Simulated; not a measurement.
**AlCu: single points about a listed cell**

A set of self-consistent runs on AlCu under swapped elements, distortions that keep the symmetry, other functionals, to map its energy surface near the listed cell.

Method: DFT PBEsol, scalar-relativistic, plane waves, PAW.

## 1. Starting point

The structure is cubic, space group Pm-3m (No. 221). The conventional cell has a = 2.998 Å, b = 2.998 Å, c = 2.998 Å, α = 90.00°, β = 90.00°, γ = 90.00°. Al (site symmetry m-3m) is surrounded by 8 Cu at 2.60 Å. Around Cu (site symmetry m-3m) lie 8 Al at 2.60 Å.

Coordinates:

```cif
data_structure
_symmetry_space_group_name_H-M 'P 1'
_symmetry_Int_Tables_number 1
_cell_length_a 2.9975
_cell_length_b 2.9975
_cell_length_c 2.9975
_cell_angle_alpha 90.000
_cell_angle_beta 90.000
_cell_angle_gamma 90.000
_cell_volume 26.93
loop_
_atom_site_label
_atom_site_type_symbol
_atom_site_fract_x
_atom_site_fract_y
_atom_site_fract_z
_atom_site_occupancy
Al1 Al 0.00000 0.00000 0.00000 1
Cu1 Cu 0.50000 0.50000 0.50000 1
```

The structure comes from the Materials Project (structure only).

## 2. A distortion that keeps the symmetry

Against the listed cell: strain xx, yy, zz, yz, xz, xy = -3.4, -3.4, -3.4, +0.0, +0.0, +0.0 %.

input.yaml

```yaml
crystal:
  lattice:
    - [2.8945745409, 0.0, 0.0]
    - [0.0, 2.8945745409, 0.0]
    - [0.0, 0.0, 2.8945745409]
  atoms:
    - { symbol: Al, position: [0.0, 0.0, 0.0] }
    - { symbol: Cu, position: [0.5, 0.5, 0.5] }
basis:
  ecutwfc: 420
kpoints:
  mp_grid: { grid: [14, 14, 14] }
hamiltonian:
  xc: pbesol
scf:
  occupations: { method: gaussian, width: 0.1 }
output:
  forces: true
  stress: true
  eigenvalues: true
```

What it wrote:

```text
Warning: RAYON_NUM_THREADS=1 ignored (pool sized by the plan → 1); use --threads N
Engine: dft, aarch64-unknown-linux-gnu
Pseudopotentials: kind: paw
Pseudopotential: Al, paw, valence charge 3, recommended cutoff 420 eV (normal), Al.paw
Pseudopotential: Cu, paw, valence charge 19, recommended cutoff 420 eV (normal), Cu.paw
Functional definition: PBEsol
  exchange = pbesol_x
  correlation = pbesol_c
Crystal: 2 atoms, lattice volume = 24.252 Å³
Basis set: ecut = 420 eV, 461 PW (Γ), exchange–correlation on 40×40×40 points (8 copies of the dense FFT grid, shifted against one another)
Bands: 15, of which v1, the nominal top of the filled ones, is band 11 counted from 1 (10 counted from 0)
Symmetry: 48 space group operations
Space group: Pm-3m (ITA 221), of the structure as read, at distance tolerance 2.9e-5 Å
k-points: 120 of 2744
Non-local potential: Al, projectors of the file, l = 0: 2, l = 1: 2, l = 2: 1
Non-local potential: Cu, projectors of the file, l = 0: 3, l = 1: 2, l = 2: 3, l = 3: 1
PAW form: soft (Blöchl's): semilocal exchange-correlation on the pseudo side does not see the compensation charge
PAW frozen core: Al, regenerated for the run's functional, and the local potential with it (the file was generated under x = pbe(κ = 0.804, μ = 0.2195149727645171), c = pbe(β = 0.06672455060314922))
PAW frozen core: Cu, regenerated for the run's functional, and the local potential with it (the file was generated under x = pbe(κ = 0.804, μ = 0.2195149727645171), c = pbe(β = 0.06672455060314922))
PAW one-centre angular grid: Al, 110 points (default); XC on 64 Gauss nodes
PAW one-centre angular grid: Cu, 590 points (default); XC on 64 Gauss nodes
Initial density: superposition of atomic densities (neutral atoms: chi_scale 0, normalization atom), corrected by the library's trained network
Initial wavefunctions: pseudopotential atomic-orbital guess
Functional: x = pbesol(κ = 0.804, μ = 0.12345679012345678), c = pbesol(β = 0.046)
SCF iter   1: F=—  HF=-7113.598482 eV  |F-HF|=—  |Δ(HF+E_count)|=         —  Δρ=1.98e-2  dr2=4.99e-2  ethr=1.77e-3  ⟨swp⟩=4.2  Hψ=8076  notcnv=0
preconditioner: auto → none  [metal: Δε(μ)=0.047 eV  Ē_g=10.439 eV  σ=0.100 eV  W_gap=0.26  n_scr=6 (ndim 8)  ℏωp=28.2 eV  f_vac=0.000  D(μ)=0.62/eV (n_scr^D=0)  sad-step TF]
SCF iter   2: F=—  HF=-7113.589233 eV  |F-HF|=—  |Δ(HF+E_count)|=   9.25e-3  Δρ=3.46e-3  dr2=1.62e-3  ethr=2.27e-4  ⟨swp⟩=2.6  Hψ=3839  notcnv=0  defer=11
SCF iter   3: F=—  HF=-7113.588646 eV  |F-HF|=—  |Δ(HF+E_count)|=   5.87e-4  Δρ=1.56e-3  dr2=3.10e-4  ethr=7.35e-6  ⟨swp⟩=1.1  Hψ=1830  notcnv=0  defer=11
SCF iter   4: F=—  HF=-7113.588535 eV  |F-HF|=—  |Δ(HF+E_count)|=   1.11e-4  Δρ=8.22e-5  dr2=9.27e-7  ethr=1.41e-6  ⟨swp⟩=2.0  Hψ=2428  notcnv=0  defer=11
SCF iter   5: F=—  HF=-7113.588501 eV  |F-HF|=—  |Δ(HF+E_count)|=   3.34e-5  Δρ=7.07e-6  dr2=7.71e-9  ethr=4.21e-9  ⟨swp⟩=2.0  Hψ=2629  notcnv=0  defer=11
SCF iter   6: F=-7113.588501 eV  HF=-7113.588501 eV  |F-HF|=6.37e-11  |Δ(HF+E_count)|=  7.37e-10  Δρ=7.95e-7  dr2=1.50e-10  ethr=3.50e-11  ⟨swp⟩=2.0  Hψ=5902  notcnv=0
SCF 1 converged in 6 iterations: F = -7113.588501 eV  dr2 = 1.50e-10
SCF converged after 6 iterations
Free energy (F): -7113.588501 eV
Harris-Foulkes:  -7113.588501 eV  (|F-HF|=6.37e-11)
Internal energy: -7113.585294 eV  (E = F + TS)
E sigma→0 (E₀):  -7113.586898 eV
Entropy (-TS):   -0.003208 eV (-1.604 meV/atom)
Fermi energy:    14.762292 eV
--- Per-component energies (eV) ---
  E_band       = -403.107426
  E_kinetic    = 327.249632
  E_local      = -5049.616596  (includes V_loc(G=0)·N_el)
  E_nonlocal   = 397.839235
  E_hartree    = 2258.289970
  E_xc         = -131.069873
  E_vxc        = -148.038587  (∫ρ·V_xc dr)
  E_paw        = -2077.886677  (= ΣΔE_a)
  E_vpaw       = -447.122285  (= ΣTr[D̂ρ^β])
  E_aug_tail   = 0.000237  (compensation charges beyond the density's cutoff)
  E_ewald      = -2838.616563
  E_core_change = 0.225341  (= ΣΔE_core)
  E_smearing   = -0.003208  (= −TS)
  E_closure    = 0.000000  (closes the sum)
  Σ components = -7113.588501   (vs F -7113.588501, Δ=0.00e0)
--- Forces (eV/Å), atoms counted from 1 ---
  atom   1  Al    -0.00000000     0.00000000    -0.00000000
  atom   2  Cu    -0.00000000     0.00000000    -0.00000000
  max |Σ_I F_I| component: 8.58e-30 eV/Å
--- Stress (GPa, compression-positive) ---
        9.322229      -0.000000       0.000000
        0.000000       9.322229       0.000000
        0.000000       0.000000       9.322229
  P = ⅓ Tr σ = 9.3222 GPa (93.222 kbar)
--- Band table (eV; the first three rows and the last of 120) ---
  k-point 0: bands = ["-99.3264", "-56.8344", "-56.8344", "-56.8344", "2.3815", "9.2988", "9.2988", "10.5282", "10.5282", "10.5282", "18.8323", "18.8323", "18.8323", "21.2235", "21.2235"]
  k-point 1: bands = ["-99.3264", "-56.8350", "-56.8343", "-56.8343", "2.4743", "9.3040", "9.3143", "10.4999", "10.4999", "10.5314", "17.7440", "18.9449", "18.9449", "21.2496", "22.1756"]
  k-point 2: bands = ["-99.3263", "-56.8368", "-56.8342", "-56.8342", "2.7516", "9.3061", "9.3581", "10.4225", "10.4225", "10.5402", "16.0111", "19.2753", "19.2753", "21.3268", "23.4209"]
  k-point 119: bands = ["-99.3243", "-56.8450", "-56.8450", "-56.8450", "8.7196", "8.7196", "8.7196", "10.9997", "10.9997", "15.2318", "15.2318", "15.2318", "17.2115", "17.2115", "17.2115"]
```

Wall time 1.9 s (1 thread of an Arm CPU, shared host); peak memory 0.31 GiB.

## 3. One element swapped, cell strained: Al → Sc, first probe

Against the listed cell: Sc takes all sites of Al, and lengths are scaled by 1.116 as a first guess of the size; strain xx, yy, zz, yz, xz, xy = -2.0, -2.0, -2.0, +0.0, +0.0, +0.0 %.

input.yaml

```yaml
crystal:
  lattice:
    - [3.2803246613, 0.0, 0.0]
    - [0.0, 3.2803246613, 0.0]
    - [0.0, 0.0, 3.2803246613]
  atoms:
    - { symbol: Sc, position: [0.0, 0.0, 0.0] }
    - { symbol: Cu, position: [0.5, 0.5, 0.5] }
basis:
  ecutwfc: 420
kpoints:
  mp_grid: { grid: [6, 6, 6] }
hamiltonian:
  xc: pbesol
scf:
  occupations: { method: gaussian, width: 0.1 }
output:
  forces: true
  stress: true
  eigenvalues: true
```

What it wrote:

```text
Warning: RAYON_NUM_THREADS=1 ignored (pool sized by the plan → 1); use --threads N
[... 2 set-up lines as earlier in the session ...]
Pseudopotential: Sc, paw, valence charge 11, recommended cutoff 420 eV (normal), Sc.paw
[... 4 set-up lines as earlier in the session ...]
Crystal: 2 atoms, lattice volume = 35.298 Å³
Basis set: ecut = 420 eV, 739 PW (Γ), exchange–correlation on 48×48×48 points (8 copies of the dense FFT grid, shifted against one another)
Bands: 19, of which v1, the nominal top of the filled ones, is band 15 counted from 1 (14 counted from 0)
[... 1 set-up line as earlier in the session ...]
Space group: Pm-3m (ITA 221), of the structure as read, at distance tolerance 3.3e-5 Å
k-points: 20 of 216
Non-local potential: Sc, projectors of the file, l = 0: 3, l = 1: 2, l = 2: 3, l = 3: 1
[... 2 set-up lines as earlier in the session ...]
PAW frozen core: Sc, regenerated for the run's functional, and the local potential with it (the file was generated under x = pbe(κ = 0.804, μ = 0.2195149727645171), c = pbe(β = 0.06672455060314922))
[... 1 set-up line as earlier in the session ...]
PAW one-centre angular grid: Sc, 590 points (default); XC on 64 Gauss nodes
[... 4 set-up lines as earlier in the session ...]
SCF iter   1: F=—  HF=-8700.638836 eV  |F-HF|=—  |Δ(HF+E_count)|=         —  Δρ=1.23e-2  dr2=3.12e-2  ethr=1.77e-3  ⟨swp⟩=3.4  Hψ=1459  notcnv=0
preconditioner: auto → none  [insulator: Δε(μ)=0.180 eV  Ē_g=4.683 eV  σ=0.100 eV  W_gap=0.78  n_scr=6 (ndim 8)  ℏωp=23.4 eV  f_vac=0.000  D(μ)=1.07/eV (n_scr^D=6)  ε∞_Penn≈25.9]
SCF iter   2: F=—  HF=-8700.632678 eV  |F-HF|=—  |Δ(HF+E_count)|=   6.16e-3  Δρ=2.52e-3  dr2=1.24e-3  ethr=1.04e-4  ⟨swp⟩=2.0  Hψ=744  notcnv=0  defer=4
SCF iter   3: F=—  HF=-8700.632191 eV  |F-HF|=—  |Δ(HF+E_count)|=   4.86e-4  Δρ=7.39e-4  dr2=1.09e-4  ethr=4.15e-6  ⟨swp⟩=2.0  Hψ=635  notcnv=0  defer=4
SCF iter   4: F=—  HF=-8700.632203 eV  |F-HF|=—  |Δ(HF+E_count)|=   1.19e-5  Δρ=1.30e-4  dr2=3.29e-6  ethr=3.64e-7  ⟨swp⟩=1.1  Hψ=379  notcnv=0  defer=4
SCF iter   5: F=—  HF=-8700.632193 eV  |F-HF|=—  |Δ(HF+E_count)|=   1.03e-5  Δρ=1.17e-5  dr2=2.18e-8  ethr=1.10e-8  ⟨swp⟩=2.1  Hψ=577  notcnv=0  defer=4
SCF iter   6: F=-8700.632193 eV  HF=-8700.632193 eV  |F-HF|=5.68e-10  |Δ(HF+E_count)|=   1.33e-8  Δρ=1.44e-6  dr2=4.30e-10  ethr=7.26e-11  ⟨swp⟩=3.4  Hψ=1233  notcnv=0
SCF 1 converged in 6 iterations: F = -8700.632193 eV  dr2 = 4.30e-10
SCF converged after 6 iterations
Free energy (F): -8700.632193 eV
Harris-Foulkes:  -8700.632193 eV  (|F-HF|=5.68e-10)
Internal energy: -8700.627615 eV  (E = F + TS)
E sigma→0 (E₀):  -8700.629904 eV
Entropy (-TS):   -0.004578 eV (-2.289 meV/atom)
Fermi energy:    12.108625 eV
--- Per-component energies (eV) ---
  E_band       = -589.905761
  E_kinetic    = 559.899469
  E_local      = -5676.722426  (includes V_loc(G=0)·N_el)
  E_nonlocal   = 470.884451
  E_hartree    = 2429.821590
  E_xc         = -192.268629
  E_vxc        = -243.792461  (∫ρ·V_xc dr)
  E_paw        = -2555.215249  (= ΣΔE_a)
  E_vpaw       = -559.816293  (= ΣTr[D̂ρ^β])
  E_aug_tail   = 0.000286  (compensation charges beyond the density's cutoff)
  E_ewald      = -3737.362334
  E_core_change = 0.335227  (= ΣΔE_core)
  E_smearing   = -0.004578  (= −TS)
  E_closure    = 0.000000  (closes the sum)
  Σ components = -8700.632193   (vs F -8700.632193, Δ=0.00e0)
--- Forces (eV/Å), atoms counted from 1 ---
  atom   1  Sc    -0.00000000     0.00000000    -0.00000000
  atom   2  Cu     0.00000000    -0.00000000     0.00000000
  max |Σ_I F_I| component: 3.71e-29 eV/Å
--- Stress (GPa, compression-positive) ---
       -5.495593       0.000000       0.000000
        0.000000      -5.495593       0.000000
        0.000000       0.000000      -5.495593
  P = ⅓ Tr σ = -5.4956 GPa (-54.956 kbar)
--- Band table (eV; the first three rows and the last of 20) ---
  k-point 0: bands = ["-100.4155", "-57.9253", "-57.9253", "-57.9253", "-37.3447", "-15.9542", "-15.9542", "-15.9542", "5.1354", "8.4538", "8.4538", "9.2784", "9.2784", "9.2784", "12.7004", "12.7004", "15.2867", "15.2867", "15.2867"]
  k-point 1: bands = ["-100.4154", "-57.9258", "-57.9252", "-57.9252", "-37.3396", "-16.0098", "-15.9497", "-15.9497", "5.5733", "8.5470", "8.5630", "9.2497", "9.2497", "9.3023", "12.6023", "12.6519", "14.6823", "14.6823", "15.2652"]
  k-point 2: bands = ["-100.4153", "-57.9269", "-57.9251", "-57.9251", "-37.3296", "-16.1193", "-15.9406", "-15.9406", "6.7733", "8.7470", "8.7762", "9.1944", "9.1944", "9.3507", "11.4993", "12.5417", "13.8698", "13.8698", "15.2212"]
  k-point 19: bands = ["-100.4152", "-57.9270", "-57.9270", "-57.9270", "-37.2869", "-16.1157", "-16.1157", "-16.1157", "8.8142", "8.8142", "8.8142", "9.6229", "9.6229", "10.7734", "10.7734", "10.7734", "15.1077", "15.9895", "15.9895"]
```

Run time: 0.93 s. Hardware: 1 thread of an Arm CPU, shared host; peak memory 0.29 GiB.

## 4. One element swapped, cell strained: Al → Sc

Changes to input.yaml since step 3:

```diff
@@ -11,3 +11,3 @@
 kpoints:
-  mp_grid: { grid: [6, 6, 6] }
+  mp_grid: { grid: [12, 12, 12] }
 hamiltonian:
@@ -20 +20,2 @@
   eigenvalues: true
+  populations: true
```

What it wrote:

```text
Warning: RAYON_NUM_THREADS=1 ignored (pool sized by the plan → 1); use --threads N
[... 7 set-up lines as earlier in the session ...]
Crystal: 2 atoms, lattice volume = 35.298 Å³
Basis set: ecut = 420 eV, 739 PW (Γ), exchange–correlation on 48×48×48 points (8 copies of the dense FFT grid, shifted against one another)
Bands: 19, of which v1, the nominal top of the filled ones, is band 15 counted from 1 (14 counted from 0)
[... 2 set-up lines as earlier in the session ...]
k-points: 84 of 1728
[... 10 set-up lines as earlier in the session ...]
SCF iter   1: F=—  HF=-8700.659828 eV  |F-HF|=—  |Δ(HF+E_count)|=         —  Δρ=1.47e-2  dr2=4.66e-2  ethr=1.77e-3  ⟨swp⟩=3.2  Hψ=6101  notcnv=0
preconditioner: auto → none  [insulator: Δε(μ)=0.115 eV  Ē_g=4.683 eV  σ=0.100 eV  W_gap=0.52  n_scr=6 (ndim 8)  ℏωp=23.4 eV  f_vac=0.000  D(μ)=0.74/eV (n_scr^D=6)  ε∞_Penn≈25.9]
SCF iter   2: F=—  HF=-8700.650282 eV  |F-HF|=—  |Δ(HF+E_count)|=   9.55e-3  Δρ=3.16e-3  dr2=1.77e-3  ethr=1.55e-4  ⟨swp⟩=2.0  Hψ=3130  notcnv=0  defer=6
SCF iter   3: F=—  HF=-8700.649534 eV  |F-HF|=—  |Δ(HF+E_count)|=   7.47e-4  Δρ=7.16e-4  dr2=1.10e-4  ethr=5.91e-6  ⟨swp⟩=2.0  Hψ=2674  notcnv=0  defer=6
SCF iter   4: F=—  HF=-8700.649536 eV  |F-HF|=—  |Δ(HF+E_count)|=   2.11e-6  Δρ=1.24e-4  dr2=3.13e-6  ethr=3.68e-7  ⟨swp⟩=1.2  Hψ=1709  notcnv=0  defer=6
SCF iter   5: F=—  HF=-8700.649546 eV  |F-HF|=—  |Δ(HF+E_count)|=   9.17e-6  Δρ=1.06e-5  dr2=1.07e-8  ethr=1.04e-8  ⟨swp⟩=2.1  Hψ=2281  notcnv=0  defer=6
SCF iter   6: F=-8700.649546 eV  HF=-8700.649546 eV  |F-HF|=2.89e-10  |Δ(HF+E_count)|=   1.80e-8  Δρ=8.92e-7  dr2=2.60e-10  ethr=3.56e-11  ⟨swp⟩=2.4  Hψ=5188  notcnv=0
SCF 1 converged in 6 iterations: F = -8700.649546 eV  dr2 = 2.60e-10
SCF converged after 6 iterations
Free energy (F): -8700.649546 eV
Harris-Foulkes:  -8700.649546 eV  (|F-HF|=2.89e-10)
Internal energy: -8700.645862 eV  (E = F + TS)
E sigma→0 (E₀):  -8700.647704 eV
Entropy (-TS):   -0.003684 eV (-1.842 meV/atom)
Fermi energy:    12.152735 eV
--- Per-component energies (eV) ---
  E_band       = -590.758489
  E_kinetic    = 559.701062
  E_local      = -5675.268478  (includes V_loc(G=0)·N_el)
  E_nonlocal   = 470.393605
  E_hartree    = 2428.719824
  E_xc         = -192.287687
  E_vxc        = -243.815495  (∫ρ·V_xc dr)
  E_paw        = -2554.877367  (= ΣΔE_a)
  E_vpaw       = -559.207991  (= ΣTr[D̂ρ^β])
  E_aug_tail   = 0.000286  (compensation charges beyond the density's cutoff)
  E_ewald      = -3737.362334
  E_core_change = 0.335227  (= ΣΔE_core)
  E_smearing   = -0.003684  (= −TS)
  E_closure    = 0.000000  (closes the sum)
  Σ components = -8700.649546   (vs F -8700.649546, Δ=0.00e0)
--- Forces (eV/Å), atoms counted from 1 ---
  atom   1  Sc    -0.00000000     0.00000000    -0.00000000
  atom   2  Cu     0.00000000     0.00000000     0.00000000
  max |Σ_I F_I| component: 1.21e-29 eV/Å
--- Stress (GPa, compression-positive) ---
       -5.718122      -0.000000       0.000000
       -0.000000      -5.718122       0.000000
        0.000000       0.000000      -5.718122
  P = ⅓ Tr σ = -5.7181 GPa (-57.181 kbar)
--- Band table (eV; the first three rows and the last of 84) ---
  k-point 0: bands = ["-100.4487", "-57.9570", "-57.9570", "-57.9570", "-37.3876", "-15.9945", "-15.9945", "-15.9945", "5.1360", "8.4337", "8.4337", "9.2542", "9.2542", "9.2542", "12.6762", "12.6762", "15.2535", "15.2535", "15.2535"]
  k-point 1: bands = ["-100.4487", "-57.9571", "-57.9570", "-57.9570", "-37.3862", "-16.0094", "-15.9933", "-15.9933", "5.2470", "8.4581", "8.4631", "9.2465", "9.2465", "9.2606", "12.6637", "12.6688", "15.0682", "15.0682", "15.2478"]
  k-point 2: bands = ["-100.4487", "-57.9575", "-57.9569", "-57.9569", "-37.3826", "-16.0499", "-15.9900", "-15.9900", "5.5737", "8.5263", "8.5429", "9.2257", "9.2257", "9.2780", "12.5809", "12.6282", "14.6539", "14.6539", "15.2321"]
  k-point 83: bands = ["-100.4484", "-57.9588", "-57.9588", "-57.9588", "-37.3300", "-16.1555", "-16.1555", "-16.1555", "8.7925", "8.7925", "8.7925", "9.5965", "9.5965", "10.7624", "10.7624", "10.7624", "15.1097", "15.9550", "15.9550"]
--- Löwdin populations: 2 sites ---
  site symbol       q [e]
     0     Sc     10.9017
     1     Cu     18.7673
  spilling = 0.011033 (of n_electrons = 30.000000)
```

Run time: 3 s. Hardware: 1 thread of an Arm CPU, shared host; peak memory 0.33 GiB.

By site:

```csv
atom,Löwdin electrons
Sc1,10.90
Cu2,18.77
```

The Löwdin counts miss 0.33 of the 30 electrons, which the atomic orbitals do not span, so they are no charges.

## 5. One element swapped, cell strained: Cu → Fe, first probe

What differs from the listed cell: Fe takes all sites of Cu, and lengths are scaled by 1.000 as a first guess of the size; strain xx, yy, zz, yz, xz, xy = -1.3, -1.3, -1.3, +0.0, +0.0, +0.0 %.

input.yaml

```yaml
crystal:
  lattice:
    - [2.9576721054, 0.0, 0.0]
    - [0.0, 2.9576721054, 0.0]
    - [0.0, 0.0, 2.9576721054]
  atoms:
    - { symbol: Al, position: [0.0, 0.0, 0.0] }
    - { symbol: Fe, position: [0.5, 0.5, 0.5], spin: 4.0 }
basis:
  ecutwfc: 420
kpoints:
  mp_grid: { grid: [6, 6, 6] }
hamiltonian:
  xc: pbesol
scf:
  occupations: { method: gaussian, width: 0.1 }
  lower_state_search: "off"
output:
  forces: true
  stress: true
  eigenvalues: true
  populations: true
magnetization:
  spin_polarized: true
```

What it wrote:

```text
[... 47 lines left out ...]
SCF 1 converged in 15 iterations: F = -4973.939651 eV  dr2 = 4.15e-11
SCF converged after 15 iterations
Magnetization: 0.7465 μB (9.8733 up, 9.1267 down)
Absolute magnetization: 0.8554 μB (∫|ρ↑−ρ↓|, with the PAW one-centre terms)
Spin contamination: 0.0098 ħ² per cell (⟨S²⟩ above its minimum at these occupations)
Per-site moments (μB) at R_I (Å): [(-0.029136277276676704, 1.0565854114781648), (0.7842607165277881, 1.0565854114781648)]
Free energy (F): -4973.939651 eV
Harris-Foulkes:  -4973.939651 eV  (|F-HF|=3.09e-11)
Internal energy: -4973.929798 eV  (E = F + TS)
E sigma→0 (E₀):  -4973.934724 eV
Entropy (-TS):   -0.009853 eV (-4.927 meV/atom)
Fermi energy:    12.585245 eV
--- Per-component energies (eV) ---
  E_band       = -272.696236
  E_kinetic    = 377.714468
  E_local      = -2835.687393  (includes V_loc(G=0)·N_el)
  E_nonlocal   = 228.535414
  E_hartree    = 1219.780678
  E_xc         = -157.205403
  E_vxc        = -181.482037  (∫ρ·V_xc dr)
  E_paw        = -1789.560184  (= ΣΔE_a)
  E_vpaw       = -301.338566  (= ΣTr[D̂ρ^β])
  E_aug_tail   = 0.000975  (compensation charges beyond the density's cutoff)
  E_ewald      = -2017.706695
  E_core_change = 0.198341  (= ΣΔE_core)
  E_smearing   = -0.009853  (= −TS)
  E_closure    = -0.000000  (closes the sum)
  Σ components = -4973.939651   (vs F -4973.939651, Δ=0.00e0)
--- Forces (eV/Å), atoms counted from 1 ---
  atom   1  Al    -0.00000000     0.00000000     0.00000000
  atom   2  Fe     0.00000000    -0.00000000     0.00000000
  max |Σ_I F_I| component: 2.26e-29 eV/Å
--- Stress (GPa, compression-positive) ---
      -17.319479       0.000000       0.000000
       -0.000000     -17.319479       0.000000
        0.000000       0.000000     -17.319479
  P = ⅓ Tr σ = -17.3195 GPa (-173.195 kbar)
--- Band table (eV; the first three rows and the last of 40) ---
  k-point 0 ↑: bands = ["-73.8616", "-40.0536", "-40.0536", "-40.0536", "2.6336", "10.3091", "10.3091", "12.1437", "12.1437", "12.1437", "18.4131", "18.4131", "18.4131", "21.4593", "21.4593", "26.4662"]
  k-point 1 ↑: bands = ["-73.8608", "-40.0645", "-40.0528", "-40.0528", "3.1218", "10.2015", "10.4362", "11.8997", "11.8997", "12.1699", "15.7857", "19.0863", "19.0863", "21.3781", "23.5613", "28.2621"]
  k-point 2 ↑: bands = ["-73.8593", "-40.0862", "-40.0511", "-40.0511", "4.5375", "9.0817", "10.7070", "11.4831", "11.4831", "12.2228", "13.6563", "20.8143", "20.8143", "21.1788", "25.2253", "26.3264"]
  k-point 19 ↓: bands = ["-72.9918", "-39.2475", "-39.2475", "-39.2475", "9.6869", "9.6869", "9.6869", "13.4848", "13.4848", "15.4680", "15.4680", "15.4680", "15.9902", "18.4281", "18.4281", "18.4281"]
--- Löwdin populations: 2 sites ---
  site symbol       q [e]    m [muB]
     0     Al      3.1835    -0.0586
     1     Fe     15.6525     0.8085
  spilling = 0.008636 (of n_electrons = 19.000000)
```

Wall time 1.7 s (1 thread of an Arm CPU, shared host); peak memory 0.26 GiB.

Site by site:

```csv
atom,moment in the atom's sphere (μB),Löwdin electrons
Al1,-0.03,3.18
Fe2,0.78,15.65
```

The Löwdin counts miss 0.16 of the 19 electrons, which the atomic orbitals do not span, so they are no charges.

(Continued in part 2 of 2.)
